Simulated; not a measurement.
**Molecular dynamics of H2W8C9**

The input (input.yaml):

```yaml
accuracy: low
crystal:
  lattice:
    - [5.8078, 0.0, 0.0]
    - [0.0, 5.6586, 0.0]
    - [0.0, 0.0, 15.191419]
  atoms:
    - { symbol: W, position: [0.0, 0.0, 0.0658266] }
    - { symbol: C, position: [-6.832e-05, 0.25003209, 0.16679186] }
    - { symbol: W, position: [0.24106755, 0.00037235, 0.2284992] }
    - { symbol: C, position: [0.1737746, 0.25010291, 0.32956564] }
    - { symbol: W, position: [0.0, 0.5, 0.0658266] }
    - { symbol: C, position: [-0.01372461, 0.75004795, 0.16623947] }
    - { symbol: W, position: [0.24104573, 0.49962439, 0.2285157] }
    - { symbol: C, position: [0.04157099, 0.74964767, 0.31356249] }
    - { symbol: W, position: [0.5, 0.0, 0.0658266] }
    - { symbol: C, position: [0.50726829, 0.24995995, 0.17401783] }
    - { symbol: W, position: [0.75957862, -0.00089912, 0.2335043] }
    - { symbol: C, position: [0.8894944, 0.24984242, 0.32695039] }
    - { symbol: W, position: [0.5, 0.5, 0.0658266] }
    - { symbol: C, position: [0.48971681, 0.7499671, 0.17558134] }
    - { symbol: W, position: [0.75961112, 0.50077341, 0.2334812] }
    - { symbol: C, position: [0.82086088, 0.7498796, 0.33765403] }
    - { symbol: C, position: [0.02509345, 0.24990788, 0.40981694] }
    - { symbol: H, position: [0.02114544, 0.08776158, 0.44918047] }
    - { symbol: H, position: [0.02067297, 0.41205507, 0.44916243] }
basis:
  ecutwfc: 420.0
kpoints:
  mp_grid: { grid: [3, 3, 1] }
hamiltonian:
  xc: pbe
scf:
  occupations: { method: fermi_dirac, width: 0.05 }
  lower_state_search: "off"
md:
  timestep: 0.5
  n_steps: 130
  ensemble: nve
  temperature: 1800.0
  initial_velocities: maxwell_boltzmann
  seed: 972397
  constraints: [{ sites: [0, 4, 8, 12] }]
```

Run as:

```bash
$ dft run input.yaml --threads 2 --pin off --max-ram 5120MiB --backend cpu --events-out ev --progress --plain --runs-dir out
```

It starts from a partly relaxed structure (largest force component 0.07 eV/Å).

Output, in part (step lines):

```
md step     0: t =     0.00 fs  T =  1800.0 K  F+E_penalty+E_count = -85351.32509266 eV  E_kin = 3.490020 eV  conserved = -85347.83507269 eV  (10 SCF iters)
md step     1: t =     0.50 fs  T =  1786.0 K  F+E_penalty+E_count = -85351.29771720 eV  E_kin = 3.462852 eV  conserved = -85347.83486550 eV  (8 SCF iters)
md step     2: t =     1.00 fs  T =  1744.4 K  F+E_penalty+E_count = -85351.21604337 eV  E_kin = 3.382309 eV  conserved = -85347.83373432 eV  (8 SCF iters)
md step     3: t =     1.50 fs  T =  1684.6 K  F+E_penalty+E_count = -85351.09826914 eV  E_kin = 3.266354 eV  conserved = -85347.83191501 eV  (8 SCF iters)
md step     4: t =     2.00 fs  T =  1620.6 K  F+E_penalty+E_count = -85350.97234788 eV  E_kin = 3.142106 eV  conserved = -85347.83024145 eV  (8 SCF iters)
md step     5: t =     2.50 fs  T =  1564.7 K  F+E_penalty+E_count = -85350.86344640 eV  E_kin = 3.033796 eV  conserved = -85347.82964998 eV  (4 SCF iters)
md step     6: t =     3.00 fs  T =  1521.5 K  F+E_penalty+E_count = -85350.78043917 eV  E_kin = 2.950104 eV  conserved = -85347.83033473 eV  (4 SCF iters)
md step     7: t =     3.50 fs  T =  1486.1 K  F+E_penalty+E_count = -85350.71306438 eV  E_kin = 2.881485 eV  conserved = -85347.83157961 eV  (3 SCF iters)
[... lines left out ...]
md step   129: t =    64.50 fs  T =   550.8 K  F+E_penalty+E_count = -85348.89832691 eV  E_kin = 1.068038 eV  conserved = -85347.83028891 eV  (4 SCF iters)
md step   130: t =    65.00 fs  T =   590.6 K  F+E_penalty+E_count = -85348.97579287 eV  E_kin = 1.145183 eV  conserved = -85347.83060993 eV  (7 SCF iters)
```

The steps, from the saved trajectory:

```
time (fs)  T (K)  potential energy less start (eV)  conserved less start (meV/atom)
      0.0   1800                             0.000                             0.00
      2.0   1621                             0.353                             0.25
      4.0   1449                             0.683                             0.14
      6.0   1205                             1.157                             0.23
      8.0    991                             1.575                             0.33
     10.0   1004                             1.547                             0.21
     12.0   1030                             1.496                             0.18
     14.0   1071                             1.419                             0.25
     16.0   1155                             1.251                             0.06
     18.0    956                             1.641                             0.17
     20.0    720                             2.101                             0.31
     22.0    752                             2.036                             0.20
     24.0    859                             1.827                             0.18
     26.0    973                             1.606                             0.10
     28.0    935                             1.680                             0.15
     30.0    763                             2.015                             0.30
     32.0    760                             2.021                             0.23
     34.0    797                             1.948                             0.15
     36.0    776                             1.992                             0.32
     38.0    894                             1.760                             0.12
     40.0    887                             1.774                             0.22
     42.0    851                             1.844                             0.19
     44.0    773                             1.994                             0.16
     46.0    647                             2.241                             0.31
     48.0    780                             1.981                             0.19
     50.0    934                             1.680                             0.07
     52.0    826                             1.894                             0.23
     54.0    730                             2.079                             0.22
     56.0    630                             2.272                             0.14
     58.0    473                             2.580                             0.34
     60.0    518                             2.487                             0.11
     62.0    480                             2.565                             0.26
     64.0    517                             2.492                             0.27
```

The run went to its last step. The conserved energy stayed within 0.36 meV per atom of its start (net change 0.23 meV per atom), so the integration is sound. A run of 0.065 ps of so small a system gives no equilibrium averages. Limits of this set-up: coarse k mesh, thin slab, slab without dipole correction, low accuracy level.

Mean squared displacements from the first frame to the last: W 0.02 Å², C 0.06 Å², H 0.26 Å².

Last frame:

```xyz
19
Lattice="5.8078 0.0000 0.0000 0.0000 5.6586 0.0000 0.0000 0.0000 15.1914" Properties=species:S:1:pos:R:3
W 0.000 0.000 1.000
C 0.052 1.319 2.504
W 1.564 0.013 3.446
C 1.040 1.536 5.000
W 0.000 2.829 1.000
C -0.334 4.216 2.385
W 1.378 2.827 3.217
C 0.545 4.074 4.612
W 2.904 0.000 1.000
C 3.070 1.299 2.639
W 4.525 -0.094 3.769
C 5.470 1.300 4.992
W 2.904 2.829 1.000
C 2.810 4.212 2.586
W 4.431 2.735 3.432
C 4.979 4.181 5.119
C 0.358 1.569 6.301
H 0.717 0.754 7.101
H 0.017 2.460 6.865
```

The run took 29 min on 2 threads of Arm Neoverse N1, with other jobs on the host, peak memory 1.1 GiB.
